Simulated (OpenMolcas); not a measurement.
# Fe³⁺ among point charges: CASSCF and CASPT2 levels and susceptibility

How does a field of 2 point charges split the states of Fe³⁺, and what χT follows?

Method: state-averaged CASSCF and CASPT2, spin-orbit coupling by RASSI with atomic mean-field integrals. Code: OpenMolcas 26.06.

## Step 1: What is computed

```
Species                           : Fe³⁺ (iron, Z = 26, 23 electrons)
Basis                             : ANO-RCC-VDZP [5s4p2d1f], 34 functions
Scalar Hamiltonian                : DKH2, point nucleus
Inactive shells                   : 1s 2s 2p 3s 3p
Active space                      : 5 electrons in 5 orbitals (3d)
Some configurations of this space : 3d⁵
Orbitals                          : optimised for each spin and parity, averaged over all roots
```

The outer shells:

3d5
```
3d [↑ ][↑ ][↑ ][↑ ][↑ ]
```

The ion sits among 2 point charges of -1.25 e arranged as a linear pair (D∞h), 1.91 Å from the ion.

Each step is its own input file, run in one work folder so that later steps find the files of earlier ones. Labels, J, g values, rates, χT and fits are worked out afterwards by a script from the matrices that RASSI stores. The input lists half of the charges; inversion (Group=XYZ) makes the rest.

## Step 2: One- and two-electron integrals

The input, a.inp:

```
&GATEWAY
Coord
1

Fe 0.0 0.0 0.0
Basis=ANO-RCC-VDZP
Group=XYZ
NoMove
AngMom=0.0 0.0 0.0
AMFI
XField
1 Angstrom 0
0.000000 0.000000 1.910000 -1.250000
&SEWARD
```

Standard output:

```text
Basis set label: FE.ANO-RCC...5S4P2D1F.

      Electronic valence basis set:
      ------------------
      Associated Effective Charge  26.000000 au
      Associated Actual Charge     26.000000 au
      Nuclear Model: Point charge

      Shell  nPrim  nBasis  Cartesian Spherical Contaminant
         s      21       5        X
         p      15       4        X
         d      10       2                 X
         f       6       1                 X
                  Relativistic Douglas-Kroll-Hess integrals:
                    - DKH order of Hamiltonian: 2
                    - DKH order of Properties : 0
                  Atomic mean-field integrals
```

## Step 3: CASSCF: sextets of even parity, 1 root

The input, a.inp:

```
&RASSCF
FileOrb=start.orb
Symmetry=1
Spin=6
nActEl=5 0 0
Inactive=3 6
Ras2=5 0
CIRoot=1 1 1
SDav=1
CIMx=300
Iter=120 100
PrWF=0.3
OrbListing=Nothing
MaxOrb=0
>>> COPY $Project.JobIph JOB001
```

start.orb holds the contracted functions of the basis, ordered by shell, or the orbitals of the step before.

Standard output, cut to the lines that bear on the results:

```text
[...]
      Number of active orbitals                  5
[...]
      Spin quantum number                      2.5
[...]
      Active orbitals                            5   0
[...]
      Number of CSFs                             1
      Number of root(s) required                 1
[...]
      Convergence after 10 iterations
[...]
      Natural orbitals and occupation numbers for root  1
      sym 1:   1.000000   1.000000   1.000000   1.000000   1.000000
::    RASSCF root number  1 Total energy:  -1271.55966562
```

## Step 4: CASSCF: quartets of even parity, 24 roots

The input, a.inp:

```
&RASSCF
FileOrb=start.orb
Symmetry=1
Spin=4
nActEl=5 0 0
Inactive=3 6
Ras2=5 0
CIRoot=24 24 1
SDav=24
CIMx=300
Iter=120 100
PrWF=0.3
OrbListing=Nothing
MaxOrb=0
>>> COPY $Project.JobIph JOB002
```

Standard output, cut to the lines that bear on the results:

```text
[...]
      Number of active orbitals                  5
[...]
      Spin quantum number                      1.5
[...]
      Active orbitals                            5   0
[...]
      Number of CSFs                            24
      Number of root(s) required                24
[...]
      Convergence after  7 iterations
[...]
      Natural orbitals and occupation numbers for root  1
      sym 1:   1.197602   0.802398   1.000000   0.802398   1.197602
      Natural orbitals and occupation numbers for root  2
      sym 1:   1.197602   0.802398   1.000000   0.802398   1.197602
      Natural orbitals and occupation numbers for root  3
      sym 1:   0.662917   1.000000   1.000000   1.000000   1.337083
::    RASSCF root number  1 Total energy:  -1271.39525777
::    RASSCF root number  2 Total energy:  -1271.39525777
::    RASSCF root number  3 Total energy:  -1271.39523717
[...]
::    RASSCF root number 21 Total energy:  -1271.27040358
::    RASSCF root number 22 Total energy:  -1271.27040358
::    RASSCF root number 23 Total energy:  -1271.26068285
::    RASSCF root number 24 Total energy:  -1271.26068285
```

## Step 5: Reference wave functions, doublets of even parity, 75 roots

The input, a.inp:

```
&RASSCF
FileOrb=start.orb
Symmetry=1
Spin=2
nActEl=5 0 0
Inactive=3 6
Ras2=5 0
CIRoot=75 75 1
SDav=75
CIMx=300
Iter=120 100
PrWF=0.3
OrbListing=Nothing
MaxOrb=0
>>> COPY $Project.JobIph JOB003
```

Standard output, cut to the lines that bear on the results:

```text
[...]
      Number of active orbitals                  5
[...]
      Spin quantum number                      0.5
[...]
      Active orbitals                            5   0
[...]
      Number of CSFs                            75
      Number of root(s) required                75
[...]
      Convergence after  7 iterations
[...]
      Natural orbitals and occupation numbers for root  1
      sym 1:   0.906616   0.928531   1.118161   0.928531   1.118161
      Natural orbitals and occupation numbers for root  2
      sym 1:   0.569787   1.215106   1.000000   1.215106   1.000000
      Natural orbitals and occupation numbers for root  3
      sym 1:   0.569787   1.215106   1.000000   1.215106   1.000000
::    RASSCF root number  1 Total energy:  -1271.32112495
::    RASSCF root number  2 Total energy:  -1271.32105903
::    RASSCF root number  3 Total energy:  -1271.32105903
[...]
::    RASSCF root number 27 Total energy:  -1271.27896934
::    RASSCF root number 28 Total energy:  -1271.27806635
::    RASSCF root number 29 Total energy:  -1271.27806635
::    RASSCF root number 30 Total energy:  -1271.27644348
```

## Step 6: State interaction with spin-orbit coupling

The input, a.inp:

```
&RASSI
NrOfJobIphs=3 1 24 75
1
1 2 3 4 5 6 7 8 9 10 11 12 13 14 15 16 17 18 19 20 21 22 23 24
1 2 3 4 5 6 7 8 9 10 11 12 13 14 15 16 17 18 19 20 21 22 23 24 25 26 27
28 29 30 31 32 33 34 35 36 37 38 39 40 41 42 43 44 45 46 47 48 49 50 51
52 53 54 55 56 57 58 59 60 61 62 63 64 65 66 67 68 69 70 71 72 73 74 75
IphNames
JOB001
JOB002
JOB003
EJob
SpinOrbit
DIPRint=1.0
SOCoupling=1000.0
Subsets=2
Property=9
'ANGMOM' 1 'ANGMOM' 2 'ANGMOM' 3 'MLTPL  1' 1 'MLTPL  1' 2 'MLTPL  1' 3
'AMFI' 1 'AMFI' 2 'AMFI' 3
SOProperty=3
'ANGMOM' 1 'ANGMOM' 2 'ANGMOM' 3
```

Standard output, cut to the lines that bear on the results:

```text
SPIN-FREE ENERGIES:
  (Shifted by EMIN (a.u.) =      -1271.5596656194)
 SF State       Relative EMIN(au)   Rel lowest level(eV)    D:o, cm**(-1)      L_eff
     1             0.0000000000        0.0000000000              0.0000         0.0
     2             0.1644078459        4.4737653954          36083.3514         4.0
     3             0.1644078459        4.4737653954          36083.3514         4.0
     4             0.1644284533        4.4743261523          36087.8742         3.9
     5             0.1644284533        4.4743261523          36087.8742         3.9
     6             0.1682737386        4.5789616958          36931.8167         4.0
     7             0.1682737386        4.5789616958          36931.8167         4.0
     8             0.1684065023        4.5825743807          36960.9550         3.9
     9             0.1684065023        4.5825743807          36960.9550         3.9
    10             0.1710046452        4.6532734495          37531.1815         4.0
[...]
Eigenvalues of complex Hamiltonian:
   -----------------------------------
  (Shifted by EMIN (a.u.) =      -1271.5596656194)
 SO State       Relative EMIN(au)   Rel lowest level(eV)    D:o, cm**(-1)     J-value
     1            -0.0001332756        0.0000000000              0.0000         1.2
     2            -0.0001332756        0.0000000000              0.0000         1.2
     3            -0.0001311681        0.0000573470              0.4625         2.1
     4            -0.0001311681        0.0000573470              0.4625         2.1
     5            -0.0001301151        0.0000860020              0.6937         2.5
     6            -0.0001301151        0.0000860020              0.6937         2.5
     7             0.1633698496        4.4491466921          35884.7881         2.8
     8             0.1633698496        4.4491466921          35884.7881         2.8
     9             0.1636917367        4.4579056876          35955.4342         2.7
    10             0.1636917367        4.4579056876          35955.4342         2.7
    11             0.1638442802        4.4620566066          35988.9136         2.9
[...]
```

These steps took 25 s in all on 1 thread, shared host.

States without spin-orbit coupling:

| state | degeneracy | E (cm-1) | free-ion L (%) |
| --- | --- | --- | --- |
| 6Sigma | 1 | 0 | S (100) |
| 4Phi | 2 | 36083 | G (96) |
| 4Delta | 2 | 36088 | G (93) |
| 4Gamma | 2 | 36932 | G (100) |
| 4Pi | 2 | 36961 | G (96) |
| 4Sigma | 1 | 37531 | G (100) |
| 4Pi | 2 | 40223 | P (62) |
| 4Sigma | 1 | 42704 | P (100) |
| 4Delta | 2 | 44861 | D (89) |
| 4Sigma | 1 | 45916 | D (100) |
| 4Pi | 2 | 48608 | D (61) |
| 2Sigma | 1 | 52354 | I (98) |
| 2H | 2 | 52368 | I (95) |
| 2Pi | 2 | 52383 | I (98) |
| 2Gamma | 2 | 52403 | I (95) |
| 2Delta | 2 | 52458 | I (98) |
| 2Phi | 2 | 52514 | I (97) |
| 2I | 2 | 52980 | I (100) |
| 2Pi | 2 | 58431 | D (61) |
| 2Delta | 2 | 58723 | D (68) |
| 2Phi | 2 | 59643 | F (98) |
| 2Sigma | 1 | 59819 | F (90) |
| 2Sigma | 1 | 59835 | D (99) |
| 2Pi | 2 | 61404 | F (44) |

With spin-orbit coupling:

```
E (cm-1)  Degeneracy  2S+1                g
     0.0           2     6  0.00 0.00 10.01
     0.5           2     6   0.00 0.00 6.01
     0.7           2     6   2.00 6.01 6.01
   35885           2     4   0.00 0.00 9.57
   35955           2     4   0.00 0.00 5.33
   35989           2     4  0.00 0.00 11.99
   36056           2     4   0.00 0.00 1.18
   36085           2     4   0.00 0.00 8.42
   36169           2     4   0.00 0.00 4.65
   36240           2     4   0.00 0.00 2.00
   36241           2     4   0.00 0.00 0.82
   36878           2     4   0.00 0.00 8.00
   36922           2     4   0.00 0.00 4.00
   36923           2     4   0.00 0.00 2.03
   36934           2     4  0.00 0.00 14.00
   36945           2     4   0.00 0.00 6.02
   36948           2     4  0.00 0.00 10.01
   36979           2     4   0.08 1.29 1.29
   37050           2     4   0.99 0.99 3.93
   37526           2     4   2.00 3.70 3.70
   37534           2     4   0.00 0.00 6.00
   39633           2     4   0.00 0.00 7.98
   39973           2     4   0.00 0.00 3.99
   40332           2     4   0.02 0.18 0.18
```

The table of states holds 24 of 58 computed; the rest, higher up, is left out. Principal g values are given for doublets only; a zero marks a field direction without first-order Zeeman splitting.

Powder χT (cm³ K/mol): 4.37 at 2 K, 4.38 at 5 K, 4.39 at 10 K, 4.39 at 20 K, 4.39 at 50 K, 4.39 at 100 K, 4.39 at 150 K, 4.39 at 200 K, 4.39 at 250 K, 4.39 at 300 K.

Orbitals of the lowest block (energies include the constant potential of the surroundings):

| shell | space | energy (hartree) | mean occupation | ⟨r²⟩ (bohr²) |
| --- | --- | --- | --- | --- |
| 1s | inactive | -264.3265 | 2.000 | 0.00455 |
| 2s | inactive | -33.1123 | 2.000 | 0.0831 |
| 2p | inactive | -28.1806 | 6.000 | 0.0677 |
| 3s | inactive | -4.9128 | 2.000 | 0.753 |
| 3p | inactive | -3.4130 | 6.000 | 0.848 |
| 3d | RAS2 |  | 5.000 | 1.20 |

(Part 1 of 2 ends here.)
